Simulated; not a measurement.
# Ti2Rh: relaxation and properties, part 2 of 4

This session takes Ti2Rh and sets out to relax cell and atoms, compute bands, density of states and charges and measure the bulk modulus from energies at several volumes.

DFT r2SCAN, scalar-relativistic, plane waves, PAW. The steps go on from the part before.

## 4. Electronic structure at the relaxed geometry

input.yaml

```yaml
crystal:
  lattice:
    - [-1.5247088913, 1.5247088913, 4.9043910045]
    - [1.5247088913, -1.5247088913, 4.9043910045]
    - [1.5247088913, 1.5247088913, -4.9043910045]
  atoms:
    - { symbol: Ti, position: [0.66157991, 0.66157991, 0.0] }
    - { symbol: Ti, position: [0.33842009, 0.33842009, 0.0] }
    - { symbol: Rh, position: [0.0, 0.0, 0.0] }
basis:
  ecutwfc: 500
kpoints:
  mp_grid: { grid: [20, 20, 20] }
  band_path:
    path:
      - [[0.0, 0.0, 0.0], [0.0, 0.0, 0.5], [0.25, 0.25, 0.25], [0.0, 0.5, 0.0], [0.0, 0.0, 0.0], [0.5, 0.5, -0.5], [0.2741626, 0.7258374, -0.2741626]]
      - [[-0.2741626, 0.2741626, 0.2741626], [0.0, 0.0, 0.0]]
      - [[0.0, 0.0, 0.5], [-0.0483252, 0.0483252, 0.5]]
      - [[0.5, 0.5, -0.0483252], [0.5, 0.5, -0.5]]
    npoints: 14
hamiltonian:
  xc: r2scan
scf:
  occupations: { method: gaussian, width: 0.1 }
  n_extra_bands: 7
output:
  forces: true
  stress: true
  eigenvalues: true
  populations: true
  dos: { projected: true, de: 0.02, nscf_kmesh: { grid: [30, 30, 30] } }
  bader: true
  write_density: true
  write_potential: true
  elf: true
  volumetric_format: npy
```

Command:

```bash
> dft run input.yaml --threads 1 --pin off --max-ram 2560MiB --backend cpu --events-out ev --progress --plain --runs-dir out
```

Log:

```text
Warning: RAYON_NUM_THREADS=1 ignored (pool sized by the plan → 1); use --threads N
basis.fft_grid_basis auto: the FFT boxes are laid along the combinations [[1, -1, 0], [0, 1, 0], [1, 0, 1]] of the cell's own vectors, 4.313, 5.357 and 3.049 Å long. The dense box has 32×40×24 points. Along the cell's own vectors, as sized, it would have 40×40×40, 2.08 times as many. Of the 16 symmetry operations that the crystal satisfies within crystal.symmetry.tolerance (time reversal apart; of a slab, those that keep its plane) the dense box along the cell's own vectors carries 16, and the one as laid loses 14 of those. basis.fft_grid_basis: typed keeps the cell's own vectors: state it where this run's energies or levels are differenced outside the engine with another run's, or held beside a run that keeps those vectors. Those combinations have planes normal to reciprocal vector 3, as the cell's own vectors have. Each planar average written beside output.write_density, output.write_potential has a row for each plane of the box: 24. The volumetric files lie along those combinations, not along the cell's own vectors: a cube or XSF file states them, and fields.json those of NumPy files.
scf.n_extra_bands = 7 over 21 filled bands (N_el = 41.0): the run solves 28 bands
Engine: dft, aarch64-unknown-linux-gnu
Pseudopotentials: kind: paw
Pseudopotential: Ti, paw, valence charge 12, recommended cutoff 500 eV (meta_gga), Ti.paw
Pseudopotential: Rh, paw, valence charge 17, recommended cutoff 500 eV (meta_gga), Rh.paw
Functional definition: r2SCAN
  parameter k0 = 0.174
  parameter k1 = 0.065
  parameter a1 = 4.9479
  exchange = r2scan_x(k0 = k0, k1 = k1, a1 = a1)
  correlation = r2scan_c
Crystal: 3 atoms, lattice volume = 45.606 Å³
Basis set: ecut = 500 eV, 1173 PW (Γ), FFT grids on a1−a2, a2, a1+a3, exchange–correlation on 128×160×96 points (64 copies of the dense FFT grid, shifted against one another)
Bands: 28, of which v1, the nominal top of the filled ones, is band 21 counted from 1 (20 counted from 0)
Symmetry: 16 space group operations
Space group: I4/mmm (ITA 139), of the structure as read, at distance tolerance 3.6e-5 Å
k-points: 641 of 8000
Non-local potential: Ti, projectors of the file, l = 0: 3, l = 1: 2, l = 2: 3, l = 3: 1
Non-local potential: Rh, projectors of the file, l = 0: 3, l = 1: 2, l = 2: 2, l = 3: 1
PAW form: soft (Blöchl's): semilocal exchange-correlation on the pseudo side does not see the compensation charge
PAW frozen core: Ti, regenerated for the run's functional (the file was generated under x = pbe(κ = 0.804, μ = 0.2195149727645171), c = pbe(β = 0.06672455060314922))
PAW frozen core: Rh, regenerated for the run's functional (the file was generated under x = pbe(κ = 0.804, μ = 0.2195149727645171), c = pbe(β = 0.06672455060314922))
PAW one-centre angular grid: Ti, 590 points (default); XC on 160 Gauss nodes
PAW one-centre angular grid: Rh, 590 points (default); XC on 160 Gauss nodes
Initial density: superposition of atomic densities (neutral atoms: chi_scale 0, normalization atom), corrected by the library's trained network
Initial wavefunctions: pseudopotential atomic-orbital guess
Functional: x = r2scan, c = r2scan; τ floored in thin density (d = 2e-4 eV/Å³)
SCF iter   1: F=—  HF=-11426.044345 eV  |F-HF|=—  |Δ(HF+E_count)|=         —  Δρ=2.56e-2  dr2=5.58e-1  dr2_τ=4.10e-2  ethr=1.77e-3  ⟨swp⟩=4.0  Hψ=61121  notcnv=0
preconditioner: auto → Kerker (q_TF=auto, 2.680 Å⁻¹)  [metal: Δε(μ)=0.003 eV  Ē_g=5.180 eV  σ=0.100 eV  W_gap=0.02  n_scr=12 (ndim 8)  ℏωp=22.7 eV  f_vac=0.000  D(μ)=1.57/eV (n_scr^D=10)]
SCF iter   2: F=—  HF=-11426.052818 eV  |F-HF|=—  |Δ(HF+E_count)|=   8.47e-3  Δρ=1.49e-2  dr2=8.41e-2  dr2_τ=2.49e-2  ethr=1.36e-3  ⟨swp⟩=2.0  Hψ=26458  notcnv=0  defer=1303
SCF iter   3: F=—  HF=-11426.050221 eV  |F-HF|=—  |Δ(HF+E_count)|=   2.60e-3  Δρ=5.64e-3  dr2=1.86e-2  dr2_τ=3.51e-4  ethr=2.05e-4  ⟨swp⟩=2.0  Hψ=24202  notcnv=0  defer=1303
SCF iter   4: F=—  HF=-11426.049289 eV  |F-HF|=—  |Δ(HF+E_count)|=   9.32e-4  Δρ=1.80e-3  dr2=2.50e-3  dr2_τ=1.20e-4  ethr=4.53e-5  ⟨swp⟩=2.3  Hψ=20821  notcnv=0  defer=1303
SCF iter   5: F=—  HF=-11426.049184 eV  |F-HF|=—  |Δ(HF+E_count)|=   1.05e-4  Δρ=5.58e-4  dr2=3.67e-4  dr2_τ=1.30e-5  ethr=6.10e-6  ⟨swp⟩=2.0  Hψ=22022  notcnv=0  defer=1303
SCF iter   6: F=—  HF=-11426.049151 eV  |F-HF|=—  |Δ(HF+E_count)|=   3.22e-5  Δρ=1.12e-4  dr2=8.33e-6  dr2_τ=3.20e-7  ethr=8.96e-7  ⟨swp⟩=2.0  Hψ=20268  notcnv=0  defer=1303
SCF iter   7: F=—  HF=-11426.049152 eV  |F-HF|=—  |Δ(HF+E_count)|=   3.48e-7  Δρ=4.76e-5  dr2=1.45e-6  dr2_τ=6.77e-8  ethr=2.03e-8  ⟨swp⟩=2.0  Hψ=23541  notcnv=0  defer=1303
SCF iter   8: F=-11426.049152 eV  HF=-11426.049152 eV  |F-HF|=2.37e-8  |Δ(HF+E_count)|=   2.24e-8  Δρ=1.18e-5  dr2=7.96e-8  dr2_τ=2.40e-9  ethr=2.44e-10  ⟨swp⟩=10.1  Hψ=110821  notcnv=0
SCF 1 converged in 8 iterations: F = -11426.049152 eV  dr2 = 7.96e-8
NSCF: frozen V_eff on 130 k-points
NSCF: frozen V_eff on 1992 k-points
SCF converged after 8 iterations
Free energy (F): -11426.049152 eV
Harris-Foulkes:  -11426.049152 eV  (|F-HF|=2.37e-8)
Internal energy: -11426.043079 eV  (E = F + TS)
E sigma→0 (E₀):  -11426.046115 eV
Entropy (-TS):   -0.006073 eV (-2.024 meV/atom)
Fermi energy:    17.041887 eV
--- Per-component energies (eV) ---
  E_band       = -449.430865
  E_kinetic    = 1120.710544
  E_local      = -3326.315994  (includes V_loc(G=0)·N_el)
  E_nonlocal   = 368.100730
  E_hartree    = 1282.687546
  E_xc         = -404.397018
  E_vxc        = -582.783962  (∫ρ·V_xc dr)
  E_paw        = -5717.324097  (= ΣΔE_a)
  E_vpaw       = -634.500803  (= ΣTr[D̂ρ^β])
  E_aug_tail   = 0.000782  (compensation charges beyond the density's cutoff)
  E_vtau       = 39.979292  (kinetic-family band-sum trace: ∫τ·v_τ [+ j·A + Jᵃ·Aᵃ] dr)
  E_ewald      = -4748.628698
  E_core_change = -0.876874  (= ΣΔE_core)
  E_smearing   = -0.006073  (= −TS)
  E_closure    = -0.000000  (closes the sum)
  Σ components = -11426.049152   (vs F -11426.049152, Δ=0.00e0)
--- Forces (eV/Å), atoms counted from 1 ---
  atom   1  Ti     0.00000000     0.00000000     0.00083369
  atom   2  Ti    -0.00000000    -0.00000000    -0.00083369
  atom   3  Rh     0.00000000    -0.00000000     0.00000000
  max |Σ_I F_I| component: 3.47e-18 eV/Å
--- Stress (GPa, compression-positive) ---
       -0.007288       0.000000       0.000000
        0.000000      -0.007288       0.000000
        0.000000       0.000000       0.010768
  P = ⅓ Tr σ = -0.0013 GPa (-0.013 kbar)
--- Band table (eV; the first three rows and the last of 641) ---
  k-point 0: bands = ["-64.1035", "-42.1451", "-41.9927", "-31.2341", "-31.1234", "-31.1234", "-17.5181", "-17.2668", "-17.2668", "-17.0652", "-17.0214", "-17.0214", "9.7271", "12.3749", "12.3990", "14.4243", "14.5920", "14.5920", "15.1382", "15.4312", "18.5525", "18.5525", "18.7020", "18.7968", "19.2528", "19.2528", "19.5444", "20.3036"]
  k-point 1: bands = ["-64.1031", "-42.1422", "-41.9932", "-31.2338", "-31.1260", "-31.1259", "-17.5160", "-17.2738", "-17.2738", "-17.0589", "-17.0316", "-17.0250", "9.8342", "12.4227", "12.4568", "14.2614", "14.4887", "14.8121", "15.0711", "15.5384", "18.4142", "18.4781", "18.5578", "18.6956", "19.0474", "19.2837", "19.7151", "20.3675"]
  k-point 2: bands = ["-64.1019", "-42.1338", "-41.9947", "-31.2329", "-31.1336", "-31.1332", "-17.5108", "-17.2944", "-17.2907", "-17.0601", "-17.0442", "-17.0355", "10.1473", "12.5660", "12.6246", "14.0671", "14.2756", "14.8707", "15.1527", "15.7527", "17.8669", "18.1701", "18.5886", "18.6793", "18.9669", "19.3691", "19.6246", "20.4014"]
  k-point 640: bands = ["-64.1035", "-42.1399", "-41.9984", "-31.2328", "-31.1234", "-31.1234", "-17.4242", "-17.2671", "-17.2671", "-17.1659", "-17.0206", "-17.0206", "11.0342", "12.0887", "12.1500", "12.4765", "14.5207", "14.5207", "15.1877", "16.5062", "17.7359", "17.8389", "17.8389", "18.2988", "19.1189", "20.2749", "20.7002", "20.7002"]
--- Löwdin populations: 3 sites ---
  site symbol       q [e]
     0     Ti     11.7223
     1     Ti     11.7223
     2     Rh     17.1686
  spilling = 0.009433 (of n_electrons = 41.000000)
--- Bader charges: 3 sites ---
  site symbol  charge [e]  shift [e] shared [e]
     0     Ti      0.8937     0.0015     0.8043
     1     Ti      0.8938     0.0015     0.8043
     2     Rh     -1.6085     0.0030    -1.6086
  maxima off the nuclei: 2, with 0.1790 electrons
  on the straight line to a nucleus their density falls by 2.7e-3 of itself; PAW files or a low cutoff
  can make one that falls by little (a run on other files and one at a higher cutoff tell): if they did, read the shared
  charge, to which what the maxima have on the atom's side is counted
  estimated error of the sums over rays = 7.4e-4 e
```

Run time: 5.9 min. Hardware: 1 thread of Arm Neoverse V1, shared host; peak memory 2 GiB.

Per atom:

```tsv
atom	Löwdin electrons
Ti1	11.72
Ti2	11.72
Rh3	17.17
```

The Löwdin counts miss 0.39 of the 41 electrons, which the atomic orbitals do not span, so they are no charges.

From bands.tsv, the levels nearest the Fermi level at the path's corners, in eV from the Fermi level:

| point | band 17 | band 18 | band 19 | band 20 | band 21 | band 22 | band 23 | band 24 |
| --- | --- | --- | --- | --- | --- | --- | --- | --- |
| Γ | -2.45 | -2.45 | -1.90 | -1.61 | 1.51 | 1.51 | 1.66 | 1.75 |
| X | -1.85 | -1.48 | -0.69 | -0.55 | -0.46 | 0.30 | 1.46 | 2.71 |
| P | -1.76 | -1.26 | -1.26 | -0.55 | 0.29 | 0.55 | 0.55 | 2.77 |
| N | -2.97 | -2.76 | -0.48 | -0.41 | 0.62 | 0.64 | 0.84 | 1.33 |
| Γ | -2.45 | -2.45 | -1.90 | -1.61 | 1.51 | 1.51 | 1.66 | 1.75 |
| M | -2.52 | -2.52 | -1.85 | -0.54 | 0.69 | 0.80 | 0.80 | 1.26 |
| S | -2.83 | -2.50 | -0.86 | -0.23 | 0.58 | 0.61 | 0.96 | 1.35 |
| S0 | -2.83 | -2.50 | -0.86 | -0.23 | 0.58 | 0.61 | 0.96 | 1.35 |
| Γ | -2.45 | -2.45 | -1.90 | -1.61 | 1.51 | 1.51 | 1.66 | 1.75 |
| X | -1.85 | -1.48 | -0.69 | -0.55 | -0.46 | 0.30 | 1.46 | 2.71 |
| R | -1.82 | -1.58 | -0.74 | -0.70 | -0.62 | 0.34 | 1.44 | 2.62 |
| G | -1.82 | -1.58 | -0.74 | -0.70 | -0.62 | 0.34 | 1.44 | 2.62 |
| M | -2.52 | -2.52 | -1.85 | -0.54 | 0.69 | 0.80 | 0.80 | 1.26 |

Counts of states by energy window (eV from the Fermi level), total and by projection:

```csv
from,to,total,Ti 4s,Ti 3d,Rh 4d
-7,-6,0.22,0.12,0.00,0.01
-6,-5,0.49,0.20,0.03,0.07
-5,-4,3.46,0.45,0.53,2.20
-4,-3,4.61,0.20,0.88,3.29
-3,-2,2.84,0.18,0.56,1.99
-2,-1,1.96,0.28,1.17,0.37
-1,0,3.39,0.14,2.57,0.37
0,1,2.21,0.07,1.44,0.48
1,2,5.67,0.09,4.61,0.66
```

The solved bands begin to run out at 2.9 eV, so nothing above is shown.

Below -7 eV lie 24 or so more states.

Axes a, b and c in the maps are those of this run's conventional cell (a, b, c = 3.049, 3.049, 9.809 Å).

Density in a lattice plane of the grid's cell (edges 3.05 and 9.81 Å, at 0.000 of the third edge), which holds Ti and Rh.

Ten even steps from '0' (0.16 e/Å³) to '9' (15.03 e/Å³):
```
43000003
00000000
00000000
00000000
00000000
43000003
64000004
21000001
00000000
00000000
00000000
21000001
64000004
43000003
00000000
00000000
00000000
00000000
43000003
96100016
```
Columns run along the first of these edges and rows up along the second, over one cell in 8 and 20 even steps from the bottom left corner. Atoms in the plane (fractional): Ti at (0.00, 0.66), Ti at (0.00, 0.34), Rh at (0.00, 0.00).

ELF in the same plane.

Values, 12 rows by 6 columns:
```
0.37 0.32 0.30 0.38 0.30 0.32
0.52 0.52 0.45 0.38 0.45 0.52
0.25 0.17 0.48 0.81 0.48 0.17
0.02 0.59 0.14 0.37 0.14 0.59
0.38 0.21 0.19 0.38 0.19 0.21
0.26 0.37 0.41 0.38 0.41 0.37
0.38 0.21 0.19 0.38 0.19 0.21
0.02 0.59 0.14 0.37 0.14 0.59
0.25 0.17 0.48 0.81 0.48 0.17
0.52 0.52 0.45 0.38 0.45 0.52
0.37 0.32 0.30 0.38 0.30 0.32
0.77 0.68 0.23 0.38 0.23 0.68
```
Columns run along the first of these edges and rows up along the second, over one cell in 6 and 12 even steps from the bottom left corner. Atoms in the plane (fractional): Ti at (0.00, 0.66), Ti at (0.00, 0.34), Rh at (0.00, 0.00).

Both are smooth fields of the valence electrons: close to the nuclei they are not physical.

Maxima of ELF outside the ion cores: 0.81 between the atoms, 1.7 Å from Ti.

(Part 2 of 4 ends here.)
